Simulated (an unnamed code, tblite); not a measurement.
# Mn(bpy)Cl2 (C10H8Cl2MnN2): which spin state is lowest

Aim: set other spin states of Mn(bpy)Cl2 (C10H8Cl2MnN2) against its sextet, on many levels of theory.


The runs, in order: doublet, relaxed (GFN1-xTB, GFN2-xTB, PBE0-D4/def2-TZVP, PBE-D4/def2-TZVP, r2SCAN-D4/def2-TZVP, LDA/def2-TZVP, HF/def2-TZVP, ωB97M-V/def2-TZVP, PBE+5HF/def2-SVP, PBE+10HF/def2-SVP, PBE+15HF/def2-SVP, PBE+35HF/def2-SVP, PBE+50HF/def2-SVP, HF/STO-3G, MP2/def2-TZVP, RPA/def2-TZVP); quartet, relaxed (GFN1-xTB, GFN2-xTB, PBE0-D4/def2-TZVP, PBE-D4/def2-TZVP, r2SCAN-D4/def2-TZVP, LDA/def2-TZVP, HF/def2-TZVP, ωB97M-V/def2-TZVP, PBE+5HF/def2-SVP, PBE+10HF/def2-SVP, PBE+15HF/def2-SVP, PBE+35HF/def2-SVP, PBE+50HF/def2-SVP, HF/STO-3G, MP2/def2-TZVP, RPA/def2-TZVP); the sextet's energies come from earlier runs.

### Step 1. The relaxed structure

The sextet was relaxed beforehand with PBE-D4/def2-SVP.

23 atoms, charge 0, spin multiplicity 6.

Atoms are counted from 1 here; the program's logs count them from 0.

Bond lengths: Mn1–N2 2.161 Å, Mn1–N13 2.161 Å, Mn1–Cl22 2.246 Å, Mn1–Cl23 2.246 Å, N2–C3 1.348 Å, N2–C7 1.362 Å, C3–C4 1.397 Å, C3–H14 1.102 Å, C4–C5 1.406 Å, C4–H15 1.099 Å, C5–C6 1.398 Å, C5–H16 1.100 Å, C6–C7 1.409 Å, C6–H17 1.099 Å, C7–C8 1.477 Å, C8–C9 1.409 Å, C8–N13 1.362 Å, C9–C10 1.398 Å and more. Angles: N2–Mn1–N13 75.6°, N2–Mn1–Cl22 95.5°, N2–Mn1–Cl23 133.0°, N13–Mn1–Cl22 133.0°, N13–Mn1–Cl23 95.5°, Cl22–Mn1–Cl23 121.0°, Mn1–N2–C3 122.5°, Mn1–N2–C7 116.3°, C3–N2–C7 119.6°, N2–C3–C4 122.4°, N2–C3–H14 115.5°, C4–C3–H14 122.1°, C3–C4–C5 118.6°, C3–C4–H15 120.0°, C5–C4–H15 121.4°, C4–C5–C6 119.1°, C4–C5–H16 120.6°, C6–C5–H16 120.2° and more.

Formally the metal is d5. No spin-orbit coupling is included.

### Step 2. Relaxing the doublet

Input file in.yaml:

```yaml
crystal:
  periodic: [false, false, false]
  atoms:
    - {symbol: Mn, position_ang: [-2.055598, -0.005650, -1.451478]}
    - {symbol: N, position_ang: [-1.420980, -0.134567, 0.609782]}
    - {symbol: C, position_ang: [-2.288027, -0.068898, 1.639747]}
    - {symbol: C, position_ang: [-1.867691, 0.096166, 2.962105]}
    - {symbol: C, position_ang: [-0.492133, 0.236161, 3.218514]}
    - {symbol: C, position_ang: [0.406053, 0.209701, 2.147358]}
    - {symbol: C, position_ang: [-0.087308, 0.017247, 0.842110]}
    - {symbol: C, position_ang: [0.764443, -0.016211, -0.363991]}
    - {symbol: C, position_ang: [2.160317, -0.202808, -0.335247]}
    - {symbol: C, position_ang: [2.869349, -0.229776, -1.539976]}
    - {symbol: C, position_ang: [2.166999, -0.094894, -2.750797]}
    - {symbol: C, position_ang: [0.779532, 0.064424, -2.704906]}
    - {symbol: N, position_ang: [0.098766, 0.130489, -1.543411]}
    - {symbol: H, position_ang: [-3.354278, -0.127046, 1.367129]}
    - {symbol: H, position_ang: [-2.607943, 0.123706, 3.774135]}
    - {symbol: H, position_ang: [-0.125437, 0.384936, 4.245089]}
    - {symbol: H, position_ang: [1.480861, 0.360859, 2.318180]}
    - {symbol: H, position_ang: [2.681479, -0.349042, 0.620906]}
    - {symbol: H, position_ang: [3.959984, -0.374231, -1.537531]}
    - {symbol: H, position_ang: [2.684731, -0.122245, -3.719992]}
    - {symbol: H, position_ang: [0.165697, 0.117830, -3.618646]}
    - {symbol: Cl, position_ang: [-3.671564, 1.510725, -1.086523]}
    - {symbol: Cl, position_ang: [-2.247250, -1.526865, -3.092569]}
basis:
  gaussian: {orbitals: def2-SVP}
magnetization: {spin_polarized: true, initial_magnetization: 1}
hamiltonian: {xc: pbe, dispersion: d4}
scf: {lower_state_search: "off"}
output: {orbitals: {seedname: orbitals}}
relax: {f_tol: 0.03, max_steps: 70}
```

Launch:

```bash
> dft run in.yaml --threads 2 --pin off --events-out ev --progress --plain --max-ram 22528MiB --backend cuda --devices 0, --max-vram 18GiB
```

Output:

```text
Functional definition: PBE
  name "PBE"
  cite "Perdew, Burke & Ernzerhof, Phys. Rev. Lett. 77, 3865 (1996) doi:10.1103/PhysRevLett.77.3865"
  parent pbe
  parameter kappa = 0.804
  parameter beta = 0.06672455060314922
  exchange = pbe_x(kappa = kappa, mu = beta*pi^2/3)
  correlation = pbe_c(beta = beta)
these checks for a lower state are left out or cut short: stability, starts, cluster_reference, orbital_swaps, neighbouring_geometries, increment
3205 factors; their error is unknown
mean field evaluation 1: about -69766.7412 eV, gradient 7.9e1 eV
mean field evaluation 2: about -69502.6625 eV, gradient 1.6e2 eV
mean field evaluation 4: about -69456.9425 eV, gradient 2.4e2 eV
mean field evaluation 8: about -69794.2051 eV, gradient 1.5e0 eV
mean field evaluation 16: about -69794.1033 eV, gradient 5.2e-1 eV
mean field -69794.11214158 eV, -2564.8863130546 hartree, gradient 3.0e-6 eV, S^2 2.284542; 0 other end points of the search recorded, 0 dependent functions left out
the calculation of the forces begins
reference -69794.11221719 eV, -2564.8863158335 hartree; 71, 70 occupied and 204, 205 virtual orbitals, 3205 factors
relax step   1: F+E_penalty+E_count = -69795.11515208 eV  Δ(F+E_penalty+E_count) = +0.000e0 eV  max|allowed force component| = 1.384e0 eV/Å  Δτ_max = 0.0000 Å  (140 SCF iters, accepted)
these checks for a lower state are left out or cut short: stability, starts, cluster_reference, orbital_swaps, neighbouring_geometries, increment
3205 factors; their error is unknown
mean field evaluation 32: about -69794.4418 eV, gradient 8.8e-2 eV
mean field -69794.44251259 eV, -2564.8984539654 hartree, gradient 2.5e-6 eV, S^2 1.871512; 0 other end points of the search recorded, 0 dependent functions left out
the calculation of the forces begins
reference -69794.44258772 eV, -2564.8984567265 hartree; 71, 70 occupied and 204, 205 virtual orbitals, 3205 factors
relax step   2: F+E_penalty+E_count = -69795.46596056 eV  Δ(F+E_penalty+E_count) = -3.508e-1 eV  max|allowed force component| = 1.440e0 eV/Å  Δτ_max = 0.1477 Å  (64 SCF iters, accepted)
these checks for a lower state are left out or cut short: stability, starts, cluster_reference, orbital_swaps, neighbouring_geometries, increment
3205 factors; their error is unknown
mean field -69794.56479967 eV, -2564.9029479326 hartree, gradient 1.3e-6 eV, S^2 1.576701; 0 other end points of the search recorded, 0 dependent functions left out
the calculation of the forces begins
reference -69794.56487417 eV, -2564.9029506707 hartree; 71, 70 occupied and 204, 205 virtual orbitals, 3205 factors
relax step   3: F+E_penalty+E_count = -69795.61824983 eV  Δ(F+E_penalty+E_count) = -1.523e-1 eV  max|allowed force component| = 1.545e0 eV/Å  Δτ_max = 0.1947 Å  (56 SCF iters, accepted)
these checks for a lower state are left out or cut short: stability, starts, cluster_reference, orbital_swaps, neighbouring_geometries, increment
3205 factors; their error is unknown
mean field -69794.69270039 eV, -2564.9076481973 hartree, gradient 2.8e-6 eV, S^2 1.627263; 0 other end points of the search recorded, 0 dependent functions left out
the calculation of the forces begins
reference -69794.69277521 eV, -2564.9076509470 hartree; 71, 70 occupied and 204, 205 virtual orbitals, 3205 factors
relax step   4: F+E_penalty+E_count = -69795.73586175 eV  Δ(F+E_penalty+E_count) = -1.176e-1 eV  max|allowed force component| = 2.522e-1 eV/Å  Δτ_max = 0.0981 Å  (51 SCF iters, accepted)
these checks for a lower state are left out or cut short: stability, starts, cluster_reference, orbital_swaps, neighbouring_geometries, increment
3205 factors; their error is unknown
mean field evaluation 64: about -69794.8762 eV, gradient 7.8e-1 eV
mean field -69794.67692998 eV, -2564.9070686454 hartree, gradient 1.9e-6 eV, S^2 1.594560; 0 other end points of the search recorded, 0 dependent functions left out
the calculation of the forces begins
reference -69794.67700473 eV, -2564.9070713927 hartree; 71, 70 occupied and 204, 205 virtual orbitals, 3205 factors
relax step   5: F+E_penalty+E_count = -69795.72155859 eV  Δ(F+E_penalty+E_count) = +1.430e-2 eV  max|allowed force component| = 8.421e-1 eV/Å  Δτ_max = 0.1865 Å  (55 SCF iters, rejected (line search))
these checks for a lower state are left out or cut short: stability, starts, cluster_reference, orbital_swaps, neighbouring_geometries, increment
3205 factors; their error is unknown
mean field -69794.72580496 eV, -2564.9088647681 hartree, gradient 1.8e-6 eV, S^2 1.609481; 0 other end points of the search recorded, 0 dependent functions left out
the calculation of the forces begins
reference -69794.72587987 eV, -2564.9088675210 hartree; 71, 70 occupied and 204, 205 virtual orbitals, 3205 factors
relax step   6: F+E_penalty+E_count = -69795.76771384 eV  Δ(F+E_penalty+E_count) = -3.185e-2 eV  max|allowed force component| = 7.422e-2 eV/Å  Δτ_max = 0.0926 Å  (50 SCF iters, accepted)
these checks for a lower state are left out or cut short: stability, starts, cluster_reference, orbital_swaps, neighbouring_geometries, increment
3205 factors; their error is unknown
mean field -69794.73557037 eV, -2564.9092236402 hartree, gradient 1.9e-6 eV, S^2 1.577355; 0 other end points of the search recorded, 0 dependent functions left out
the calculation of the forces begins
reference -69794.73564523 eV, -2564.9092263914 hartree; 71, 70 occupied and 204, 205 virtual orbitals, 3205 factors
relax step   7: F+E_penalty+E_count = -69795.77871694 eV  Δ(F+E_penalty+E_count) = -1.100e-2 eV  max|allowed force component| = 9.090e-2 eV/Å  Δτ_max = 0.0976 Å  (49 SCF iters, accepted)
these checks for a lower state are left out or cut short: stability, starts, cluster_reference, orbital_swaps, neighbouring_geometries, increment
3205 factors; their error is unknown
mean field evaluation 96: about -69794.7359 eV, gradient 4.2e-1 eV
mean field -69794.73742705 eV, -2564.9092918718 hartree, gradient 2.9e-6 eV, S^2 1.535364; 0 other end points of the search recorded, 0 dependent functions left out
the calculation of the forces begins
reference -69794.73750199 eV, -2564.9092946260 hartree; 71, 70 occupied and 204, 205 virtual orbitals, 3205 factors
relax step   8: F+E_penalty+E_count = -69795.78320804 eV  Δ(F+E_penalty+E_count) = -4.491e-3 eV  max|allowed force component| = 1.961e-1 eV/Å  Δτ_max = 0.1241 Å  (48 SCF iters, accepted)
these checks for a lower state are left out or cut short: stability, starts, cluster_reference, orbital_swaps, neighbouring_geometries, increment
3205 factors; their error is unknown
mean field -69794.74647892 eV, -2564.9096245221 hartree, gradient 2.8e-6 eV, S^2 1.497905; 0 other end points of the search recorded, 0 dependent functions left out
the calculation of the forces begins
reference -69794.74655401 eV, -2564.9096272814 hartree; 71, 70 occupied and 204, 205 virtual orbitals, 3205 factors
relax step   9: F+E_penalty+E_count = -69795.79010621 eV  Δ(F+E_penalty+E_count) = -6.898e-3 eV  max|allowed force component| = 9.956e-2 eV/Å  Δτ_max = 0.1199 Å  (45 SCF iters, accepted)
these checks for a lower state are left out or cut short: stability, starts, cluster_reference, orbital_swaps, neighbouring_geometries, increment
3205 factors; their error is unknown
mean field -69794.74985674 eV, -2564.9097486545 hartree, gradient 2.9e-6 eV, S^2 1.427292; 0 other end points of the search recorded, 0 dependent functions left out
the calculation of the forces begins
reference -69794.74993185 eV, -2564.9097514150 hartree; 71, 70 occupied and 204, 205 virtual orbitals, 3205 factors
relax step  10: F+E_penalty+E_count = -69795.79474478 eV  Δ(F+E_penalty+E_count) = -4.639e-3 eV  max|allowed force component| = 1.142e-1 eV/Å  Δτ_max = 0.1418 Å  (46 SCF iters, accepted)
these checks for a lower state are left out or cut short: stability, starts, cluster_reference, orbital_swaps, neighbouring_geometries, increment
3205 factors; their error is unknown
mean field evaluation 128: about -69794.7530 eV, gradient 4.1e-1 eV
mean field -69794.75371816 eV, -2564.9098905592 hartree, gradient 2.7e-6 eV, S^2 1.391651; 0 other end points of the search recorded, 0 dependent functions left out
the calculation of the forces begins
reference -69794.75379330 eV, -2564.9098933204 hartree; 71, 70 occupied and 204, 205 virtual orbitals, 3205 factors
relax step  11: F+E_penalty+E_count = -69795.79962269 eV  Δ(F+E_penalty+E_count) = -4.878e-3 eV  max|allowed force component| = 9.960e-2 eV/Å  Δτ_max = 0.0539 Å  (42 SCF iters, accepted)
these checks for a lower state are left out or cut short: stability, starts, cluster_reference, orbital_swaps, neighbouring_geometries, increment
3205 factors; their error is unknown
mean field -69794.76450756 eV, -2564.9102870622 hartree, gradient 2.6e-6 eV, S^2 1.255701; 0 other end points of the search recorded, 0 dependent functions left out
the calculation of the forces begins
reference -69794.76458254 eV, -2564.9102898177 hartree; 71, 70 occupied and 204, 205 virtual orbitals, 3205 factors
relax step  12: F+E_penalty+E_count = -69795.81523619 eV  Δ(F+E_penalty+E_count) = -1.561e-2 eV  max|allowed force component| = 1.047e-1 eV/Å  Δτ_max = 0.1939 Å  (44 SCF iters, accepted)
these checks for a lower state are left out or cut short: stability, starts, cluster_reference, orbital_swaps, neighbouring_geometries, increment
3205 factors; their error is unknown
mean field -69794.77348443 eV, -2564.9106169561 hartree, gradient 2.5e-6 eV, S^2 1.147254; 0 other end points of the search recorded, 0 dependent functions left out
the calculation of the forces begins
reference -69794.77355909 eV, -2564.9106196998 hartree; 71, 70 occupied and 204, 205 virtual orbitals, 3205 factors
relax step  13: F+E_penalty+E_count = -69795.82703607 eV  Δ(F+E_penalty+E_count) = -1.180e-2 eV  max|allowed force component| = 1.666e-1 eV/Å  Δτ_max = 0.1998 Å  (35 SCF iters, accepted)
these checks for a lower state are left out or cut short: stability, starts, cluster_reference, orbital_swaps, neighbouring_geometries, increment
3205 factors; their error is unknown
mean field evaluation 160: about -69794.7714 eV, gradient 2.3e-6 eV
mean field -69794.77136731 eV, -2564.9105391534 hartree, gradient 2.5e-6 eV, S^2 1.068235; 0 other end points of the search recorded, 0 dependent functions left out
the calculation of the forces begins
reference -69794.77144145 eV, -2564.9105418779 hartree; 71, 70 occupied and 204, 205 virtual orbitals, 3205 factors
relax step  14: F+E_penalty+E_count = -69795.82813610 eV  Δ(F+E_penalty+E_count) = -1.100e-3 eV  max|allowed force component| = 3.906e-1 eV/Å  Δτ_max = 0.1949 Å  (45 SCF iters, accepted)
these checks for a lower state are left out or cut short: stability, starts, cluster_reference, orbital_swaps, neighbouring_geometries, increment
3205 factors; their error is unknown
mean field -69794.77549094 eV, -2564.9106906942 hartree, gradient 2.1e-6 eV, S^2 1.048534; 0 other end points of the search recorded, 0 dependent functions left out
the calculation of the forces begins
reference -69794.77556517 eV, -2564.9106934219 hartree; 71, 70 occupied and 204, 205 virtual orbitals, 3205 factors
relax step  15: F+E_penalty+E_count = -69795.83616419 eV  Δ(F+E_penalty+E_count) = -8.028e-3 eV  max|allowed force component| = 1.862e-1 eV/Å  Δτ_max = 0.0953 Å  (36 SCF iters, accepted)
these checks for a lower state are left out or cut short: stability, starts, cluster_reference, orbital_swaps, neighbouring_geometries, increment
3205 factors; their error is unknown
mean field -69794.78498366 eV, -2564.9110395452 hartree, gradient 1.8e-6 eV, S^2 1.051056; 0 other end points of the search recorded, 0 dependent functions left out
the calculation of the forces begins
reference -69794.78505790 eV, -2564.9110422732 hartree; 71, 70 occupied and 204, 205 virtual orbitals, 3205 factors
relax step  16: F+E_penalty+E_count = -69795.84293866 eV  Δ(F+E_penalty+E_count) = -6.774e-3 eV  max|allowed force component| = 8.980e-2 eV/Å  Δτ_max = 0.0382 Å  (39 SCF iters, accepted)
these checks for a lower state are left out or cut short: stability, starts, cluster_reference, orbital_swaps, neighbouring_geometries, increment
3205 factors; their error is unknown
mean field -69794.78709947 eV, -2564.9111172995 hartree, gradient 2.9e-6 eV, S^2 1.043012; 0 other end points of the search recorded, 0 dependent functions left out
the calculation of the forces begins
reference -69794.78717359 eV, -2564.9111200235 hartree; 71, 70 occupied and 204, 205 virtual orbitals, 3205 factors
relax step  17: F+E_penalty+E_count = -69795.84505044 eV  Δ(F+E_penalty+E_count) = -2.112e-3 eV  max|allowed force component| = 2.789e-2 eV/Å  Δτ_max = 0.0619 Å  (38 SCF iters, accepted)
these checks for a lower state are left out or cut short: stability, starts, cluster_reference, orbital_swaps, neighbouring_geometries, increment
3205 factors; their error is unknown
mean field evaluation 192: about -69794.9973 eV, gradient 8.5e-2 eV
mean field -69794.78663071 eV, -2564.9111000730 hartree, gradient 2.0e-6 eV, S^2 1.024071; 0 other end points of the search recorded, 0 dependent functions left out
the calculation of the forces begins
reference -69794.78670475 eV, -2564.9111027939 hartree; 71, 70 occupied and 204, 205 virtual orbitals, 3205 factors
relax step  18: F+E_penalty+E_count = -69795.84605516 eV  Δ(F+E_penalty+E_count) = -1.005e-3 eV  max|allowed force component| = 2.956e-2 eV/Å  Δτ_max = 0.0959 Å  (35 SCF iters, accepted)
these checks for a lower state are left out or cut short: stability, starts, cluster_reference, orbital_swaps, neighbouring_geometries, increment
3205 factors; their error is unknown
mean field -69794.78773264 eV, -2564.9111405681 hartree, gradient 2.8e-6 eV, S^2 1.030752; 0 other end points of the search recorded, 0 dependent functions left out
the calculation of the forces begins
reference -69794.78780668 eV, -2564.9111432891 hartree; 71, 70 occupied and 204, 205 virtual orbitals, 3205 factors
relax step  19: F+E_penalty+E_count = -69795.84650794 eV  Δ(F+E_penalty+E_count) = -4.528e-4 eV  max|allowed force component| = 2.251e-2 eV/Å  Δτ_max = 0.0386 Å  (39 SCF iters, accepted)
Total energy: -69795.84658198 eV, -2564.9500525638 hartree
Atom 0 at    -1.818157    -0.002493    -1.284308 Å, force    -0.022515    -0.002666    -0.011346 eV/Å
Atom 1 at    -1.385560     0.004004     0.514925 Å, force     0.015015    -0.000776     0.012405 eV/Å
Atom 2 at    -2.319825     0.010675     1.509299 Å, force     0.000701     0.002472    -0.003939 eV/Å
Atom 3 at    -1.965754     0.017975     2.849129 Å, force     0.007045    -0.002136     0.003410 eV/Å
Atom 4 at    -0.593033     0.018611     3.209489 Å, force    -0.008837     0.000338     0.001455 eV/Å
Atom 5 at     0.366415     0.011964     2.202522 Å, force    -0.000082    -0.002124    -0.005818 eV/Å
Atom 6 at    -0.036932     0.004585     0.850966 Å, force    -0.011737     0.002746     0.005490 eV/Å
Atom 7 at     0.789750    -0.002082    -0.319697 Å, force     0.005494    -0.001449    -0.010377 eV/Å
Atom 8 at     2.198412    -0.005524    -0.391557 Å, force    -0.006938     0.000501     0.002150 eV/Å
Atom 9 at     2.826494    -0.014309    -1.632509 Å, force    -0.000016    -0.000069    -0.008834 eV/Å
Atom 10 at     2.027805    -0.019774    -2.805641 Å, force     0.004734     0.001994     0.004071 eV/Å
Atom 11 at     0.646686    -0.015558    -2.691237 Å, force     0.000093    -0.001756    -0.000148 eV/Å
Atom 12 at     0.022113    -0.006476    -1.478274 Å, force     0.012990    -0.001303     0.011116 eV/Å
Atom 13 at    -3.369787     0.011371     1.179489 Å, force     0.000317    -0.001087    -0.003572 eV/Å
Atom 14 at    -2.754473     0.023048     3.614460 Å, force    -0.001215     0.001181    -0.001927 eV/Å
Atom 15 at    -0.293627     0.024726     4.267133 Å, force     0.000720    -0.000671     0.000567 eV/Å
Atom 16 at     1.439059     0.012207     2.443659 Å, force     0.001579     0.000845    -0.001253 eV/Å
Atom 17 at     2.784381    -0.001511     0.538682 Å, force    -0.000648    -0.000474     0.001686 eV/Å
Atom 18 at     3.923389    -0.017523    -1.704042 Å, force     0.000592     0.000455     0.000322 eV/Å
Atom 19 at     2.485243    -0.027313    -3.804908 Å, force    -0.001916    -0.000494    -0.000294 eV/Å
Atom 20 at    -0.015267    -0.020820    -3.570434 Å, force    -0.003369     0.001043     0.001266 eV/Å
Atom 21 at    -2.484043     2.007840    -1.741842 Å, force     0.003655    -0.009509     0.000311 eV/Å
Atom 22 at    -2.473287    -2.013610    -1.755315 Å, force     0.004336     0.012939     0.003260 eV/Å
Dipole moment:     0.854765     0.001159     0.602526 e Å
Checks for a lower state left out: stability, starts, cluster_reference, orbital_swaps, neighbouring_geometries, increment
```

It took 72 s on 1 × H100 (card shared with other runs) with 2 threads of AMD EPYC 7R13, shared host; peak host memory 0.99 GiB.

The steps of the relaxation: (the energy doesn't fall at every step)

```csv
step,energy from step 1 (eV),largest force component (eV/Å)
1,0.0000,1.3835
2,-0.3508,1.4398
3,-0.5031,1.5455
4,-0.6207,0.2522
5,-0.6064,0.8421
6,-0.6526,0.0742
7,-0.6636,0.0909
8,-0.6681,0.1961
9,-0.6750,0.0996
10,-0.6796,0.1142
11,-0.6845,0.0996
12,-0.7001,0.1047
13,-0.7119,0.1666
14,-0.7130,0.3906
15,-0.7210,0.1862
16,-0.7278,0.0898
17,-0.7299,0.0279
18,-0.7309,0.0296
19,-0.7314,0.0225
```

The force was under the threshold of 0.03 eV/Å already at step 17, but the program went on to step 19.

Distances of close pairs at the start and the end, largest changes first:

```csv
bond,before (Å),after (Å),change (Å)
Mn1–N13,2.161,1.850,-0.310
Mn1–N2,2.161,1.851,-0.310
Mn1–Cl22,2.246,2.167,-0.079
Mn1–Cl23,2.246,2.167,-0.079
C7–C8,1.477,1.433,-0.044
N2–C7,1.362,1.390,+0.028
C8–N13,1.362,1.390,+0.028
N2–C3,1.348,1.364,+0.017
```

[end of part 1 of 4]
